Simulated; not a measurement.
# GeH3− (triplet): one geometry, many settings at distance Ge1–H4 = 2.273 Å

Aim: run GeH3− (triplet) at one geometry under a spread of methods and options, and see what each costs and gives.

Computed with an electronic-structure code, Gaussian basis. Level: the settings change from run to run.

24 further runs of the same task are left out: 8 for a known fault of the program, 1 for a mislabelled method, 13 that didn't finish, 2 set aside as unsound or not needed.

### 1 The system

The geometry derives from a PBE0/def2-TZVPD stationary point (not a proven minimum). One bond is set to the value named and the two fragments are kept rigid. No spin-orbit coupling is included. The filled d shell of Ge may be among the frozen orbitals whatever the setting's name suggests; the logs give the count.

4 atoms, charge -1, spin multiplicity 3.

Atoms are counted from 1 here; the program's logs count them from 0.

Bond lengths: Ge1–H2 1.687 Å, Ge1–H3 1.687 Å. Angles: H2–Ge1–H3 120.0°.

As a file:

```xyz
4

Ge    0.0037    0.0069    0.0000
H     1.6896    0.0534   -0.0065
H    -0.8795    1.4437    0.0119
H    -1.0781   -1.9922   -0.0073
```

### 2 NEVPT2(4,7)/6-31G

File in.yaml:

```yaml
crystal:
  periodic: [false, false, false]
  atoms:
    - {symbol: Ge, position_ang: [0.003718, 0.006871, 0.000025]}
    - {symbol: H, position_ang: [1.689623, 0.053358, -0.006475]}
    - {symbol: H, position_ang: [-0.879460, 1.443650, 0.011925]}
    - {symbol: H, position_ang: [-1.078129, -1.992150, -0.007253]}
basis:
  gaussian: {orbitals: 6-31G, point_charges: [{charge: 1.00, position_ang: [6.454, -0.491, -0.264]}]}
total_charge: -1
magnetization: {spin_polarized: false, initial_magnetization: 2}
correlation: {method: sc_nevpt2, electrons: valence, active_space: {window: {electrons: 4, orbitals: 7}, states: [{multiplicity: 3, weights: [0.5, 1]}], root: 0}}
output: {forces: true}
```

Run with:

```console
$ dft run in.yaml --threads 1 --pin off --events-out ev --progress --plain --max-ram 2393MiB
```

Log, cut to the lines that bear on the results:

```text
Functional definition: HF
  name "HF"
  cite "Fock, Z. Phys. 61, 126 (1930) doi:10.1007/BF01340294"
  parent pbe
[...]
586 factors; integrals over basis functions are off by at most 7.5e-8 eV
[...]
mean field -56509.87707345 eV, -2076.6996786787 hartree, gradient 3.4e-6 eV, S^2 2.000000; 0 other end points of the search recorded, 0 dependent functions left out
reference -56509.87707345 eV, -2076.6996786787 hartree; 19, 17 occupied and 16, 18 virtual orbitals, 586 factors
state -56510.32377591 eV, -2076.7160946915 hartree
state -56507.52521382 eV, -2076.6132494318 hartree
state -56510.32377591 eV, -2076.7160946915 hartree; corrected -56515.83495252 eV, -2076.9186266964 hartree
state -56507.52521382 eV, -2076.6132494318 hartree; corrected -56512.95613069 eV, -2076.8128319454 hartree
state -56510.43367733 eV, -2076.7201334941 hartree
state -56507.45627877 eV, -2076.6107161154 hartree
state -56510.43367733 eV, -2076.7201334941 hartree; corrected -56515.85465553 eV, -2076.9193507686 hartree
state -56507.45627877 eV, -2076.6107161154 hartree; corrected -56512.86234106 eV, -2076.8093852402 hartree
state -56510.32377591 eV, -2076.7160946915 hartree; corrected -56515.83495252 eV, -2076.9186266964 hartree
state -56507.52521382 eV, -2076.6132494318 hartree; corrected -56512.95613069 eV, -2076.8128319454 hartree
[...]
WARN: the results are in doubt because close orbitals or states may skew the forces
Total energy: -56515.83495252 eV, -2076.9186266964 hartree
Atom 0 at     0.003718     0.006871     0.000025 Å, force    -0.873682    -1.328173    -0.010787 eV/Å
Atom 1 at     1.689623     0.053358    -0.006475 Å, force     0.425331     0.916650    -0.001991 eV/Å
Atom 2 at    -0.879460     1.443650     0.011925 Å, force     0.802159     0.391947    -0.001473 eV/Å
Atom 3 at    -1.078129    -1.992150    -0.007253 Å, force     0.010251    -0.001005    -0.001721 eV/Å
Dipole moment:     0.033925     0.387035     0.006235 e Å
In doubt: close orbitals or states may skew the forces
```

It took 6 s on 1 thread of Arm Neoverse V2, shared host.

From the report: 441 determinants; active occupations (of the averaged states) 1.77, 1.00, 0.67, 0.54, 0.01, 0.00, 0.00. Mind the lines of doubt at the end of the log.

### 3 CCSDT(Q)/B/def2-mTZVP

File in.yaml:

```yaml
crystal:
  periodic: [false, false, false]
  atoms:
    - {symbol: Ge, position_ang: [0.003718, 0.006871, 0.000025]}
    - {symbol: H, position_ang: [1.689623, 0.053358, -0.006475]}
    - {symbol: H, position_ang: [-0.879460, 1.443650, 0.011925]}
    - {symbol: H, position_ang: [-1.078129, -1.992150, -0.007253]}
basis:
  gaussian: {orbitals: def2-mTZVP, fitting: {mean_field: def2-universal-jkfit}, point_charges: [{charge: -0.50, position_ang: [5.903, 0.948, -0.618]}]}
total_charge: -1
magnetization: {spin_polarized: true, initial_magnetization: 2}
hamiltonian: {xc: {name: B3LYP}}
correlation: {method: ccsdt_q_b, electrons: outside_noble_gas}
```

Same command.

Log, cut to the lines that bear on the results:

```text
Functional definition: B3LYP
  name "B3LYP"
  cite "Stephens, Devlin, Chabalowski & Frisch, J. Phys. Chem. 98, 11623 (1994) doi:10.1021/j100096a001"
  cite "Becke, Phys. Rev. A 38, 3098 (1988) doi:10.1103/PhysRevA.38.3098"
  cite "Lee, Yang & Parr, Phys. Rev. B 37, 785 (1988) doi:10.1103/PhysRevB.37.785"
  cite "Vosko, Wilk & Nusair, Can. J. Phys. 58, 1200 (1980) doi:10.1139/p80-159"
[...]
320 factors; integrals over basis functions are off by at most 1.1e0 eV
[...]
mean field -56564.25290157 eV, -2078.6979535049 hartree, gradient 5.3e-6 eV, S^2 2.008137; 0 other end points of the search recorded, 0 dependent functions left out
14 core orbitals not correlated: weight in the atoms' cores, before any rotation towards them, 0.999 or more for the frozen orbitals, at most 0.000 for the correlated occupied ones
reference -56515.65024491 eV, -2076.9118388169 hartree; 5, 3 occupied and 26, 28 virtual orbitals, 320 factors
second order -2.38427890 eV of doubles, -0.24482414 eV of singles
cycle   1  -3.01023396 eV  change   -3.9e-1 eV  update   7.0e-2
[...]
cycle  15  -3.35564822 eV  change   -1.0e-7 eV  update   6.6e-7
perturbative correction -0.00265627 eV, -0.0000976161 hartree
Total energy: -56519.00854940 eV, -2077.0352542305 hartree
```

It took 5.5 s on 1 thread of Arm Neoverse V2, shared host.

From the report: ⟨S²⟩ of the determinant 2.008 (pure triplet: 2.00); correlation -3.3583 eV; T1 0.021; largest double amplitude 0.08. The orbitals are Kohn-Sham ones, so correlation energy and T1 don't compare with those on Hartree-Fock orbitals.

### 4 CISD/x2c-TZVPPall

File in.yaml:

```yaml
crystal:
  periodic: [false, false, false]
  atoms:
    - {symbol: Ge, position_ang: [0.003718, 0.006871, 0.000025]}
    - {symbol: H, position_ang: [1.689623, 0.053358, -0.006475]}
    - {symbol: H, position_ang: [-0.879460, 1.443650, 0.011925]}
    - {symbol: H, position_ang: [-1.078129, -1.992150, -0.007253]}
basis:
  gaussian: {orbitals: x2c-TZVPPall}
total_charge: -1
magnetization: {spin_polarized: false, initial_magnetization: 2}
correlation: {active_space: {ras: {orbitals: [3, 2, 71], electrons: 8, max_holes: 2, max_particles: 2}, fixed_orbitals: true}}
```

The command is unchanged.

Log:

```text
Functional definition: HF
  name "HF"
  cite "Fock, Z. Phys. 61, 126 (1930) doi:10.1007/BF01340294"
  parent pbe
  exchange = exact_x
  correlation = 0
541 factors; integrals over basis functions are off by at most 1.3e-3 eV
mean field evaluation 1: about -57107.7415 eV, gradient 1.4e1 eV
mean field evaluation 2: about -57107.7466 eV, gradient 1.4e1 eV
mean field evaluation 4: about -57108.7667 eV, gradient 1.6e0 eV
mean field evaluation 8: about -57108.8064 eV, gradient 2.8e-1 eV
mean field evaluation 16: about -57108.8144 eV, gradient 2.3e-6 eV
mean field -57108.81444179 eV, -2098.7102209912 hartree, gradient 2.3e-6 eV, S^2 2.000000; 2 other end points of the search recorded, 0 dependent functions left out
reference -57108.81444179 eV, -2098.7102209912 hartree; 19, 17 occupied and 71, 73 virtual orbitals, 541 factors
state -57112.98065130 eV, -2098.8633263666 hartree
Total energy: -57112.98065130 eV, -2098.8633263666 hartree
Relativity: scalar
```

It took 4.9 s on 1 thread of Arm Neoverse V2, shared host.

From the report: 106,684 determinants.

### 5 CCSD on ROHF/aug-cc-pVDZ

in.yaml, as its differences from that of step 4:

```diff
@@ -8,5 +8,6 @@
 basis:
-  gaussian: {orbitals: x2c-TZVPPall}
+  gaussian: {orbitals: aug-cc-pVDZ}
 total_charge: -1
 magnetization: {spin_polarized: false, initial_magnetization: 2}
-correlation: {active_space: {ras: {orbitals: [3, 2, 71], electrons: 8, max_holes: 2, max_particles: 2}, fixed_orbitals: true}}
+correlation: {method: ccsd, electrons: valence}
+output: {forces: true}
```

The command is unchanged.

Log, cut to the lines that bear on the results:

```text
Functional definition: HF
  name "HF"
  cite "Fock, Z. Phys. 61, 126 (1930) doi:10.1007/BF01340294"
  parent pbe
[...]
659 factors; integrals over basis functions are off by at most 8.1e-4 eV
[...]
mean field -56516.67506116 eV, -2076.9495001194 hartree, gradient 2.7e-6 eV, S^2 2.000000; 5 other end points of the search recorded, 0 dependent functions left out
[...]
determinant -56516.67506116 eV, -2076.9495001194 hartree, with singles and doubles -56521.30359246 eV, -2077.1195955075 hartree
determinant -56514.36424160 eV, -2076.8645790668 hartree, with singles and doubles -56519.17674118 eV, -2077.0414351645 hartree
determinant -56514.24960613 eV, -2076.8603662911 hartree, with singles and doubles -56518.97439758 eV, -2077.0339991744 hartree
determinant -56514.19787639 eV, -2076.8584652581 hartree, with singles and doubles -56518.95943044 eV, -2077.0334491422 hartree
9 core orbitals not correlated: weight in the atoms' cores, before any rotation towards them, 1.000 or more for the frozen orbitals, at most 0.000 for the correlated occupied ones
reference -56516.67506116 eV, -2076.9495001194 hartree; 10, 8 occupied and 44, 46 virtual orbitals, 659 factors
second order -3.67931886 eV of doubles, -0.11601377 eV of singles
cycle   1  -4.62846038 eV  change    7.1e-5 eV  update   1.8e-3
[...]
cycle  11  -4.62899403 eV  change   -1.8e-7 eV  update   4.6e-7
[...]
Total energy: -56521.30405519 eV, -2077.1196125124 hartree
Atom 0 at     0.003718     0.006871     0.000025 Å, force    -0.471159    -0.870600    -0.003170 eV/Å
Atom 1 at     1.689623     0.053358    -0.006475 Å, force    -0.615561     0.552775     0.005686 eV/Å
Atom 2 at    -0.879460     1.443650     0.011925 Å, force     0.799454    -0.212978    -0.004449 eV/Å
Atom 3 at    -1.078129    -1.992150    -0.007253 Å, force     0.287265     0.530804     0.001933 eV/Å
Dipole moment:     0.257871     0.476490     0.001735 e Å
```

It took 15 s on 1 thread of Arm Neoverse V2, shared host; peak memory 0.27 GiB.

From the report: correlation -4.6290 eV; T1 0.022; largest double amplitude 0.05.

### 6 All runs side by side

 † marks a result that the program doubts.

| level | correlated | functions | energy (eV) | time |
| --- | --- | --- | --- | --- |
| NEVPT2(4,7)/6-31G (lowest root of an average, beside a point charge) † | valence | 35 | -56515.8350 | 6 s |
| CCSDT(Q)/B/def2-mTZVP (beside a point charge, on B3LYP orbitals) | outside noble gas | 45 | -56519.0085 | 5.5 s |
| CISD/x2c-TZVPPall | outside noble gas | 90 | -57112.9807 | 4.9 s |
| CCSD on ROHF/aug-cc-pVDZ | valence | 63 | -56521.3041 | 15 s |

### 7 Outcome

| quantity | value |
| --- | --- |
| runs | 4 |
| quickest | CISD/x2c-TZVPPall, 4.9 s |
| slowest | CCSD on ROHF/aug-cc-pVDZ, 15 s |

**Reading.** Total energies in different bases, with other cores or another treatment of relativity can't be set against each other. CCSD on ROHF/aug-cc-pVDZ took 3 times as long as CISD/x2c-TZVPPall; the jobs differ in more than the method.
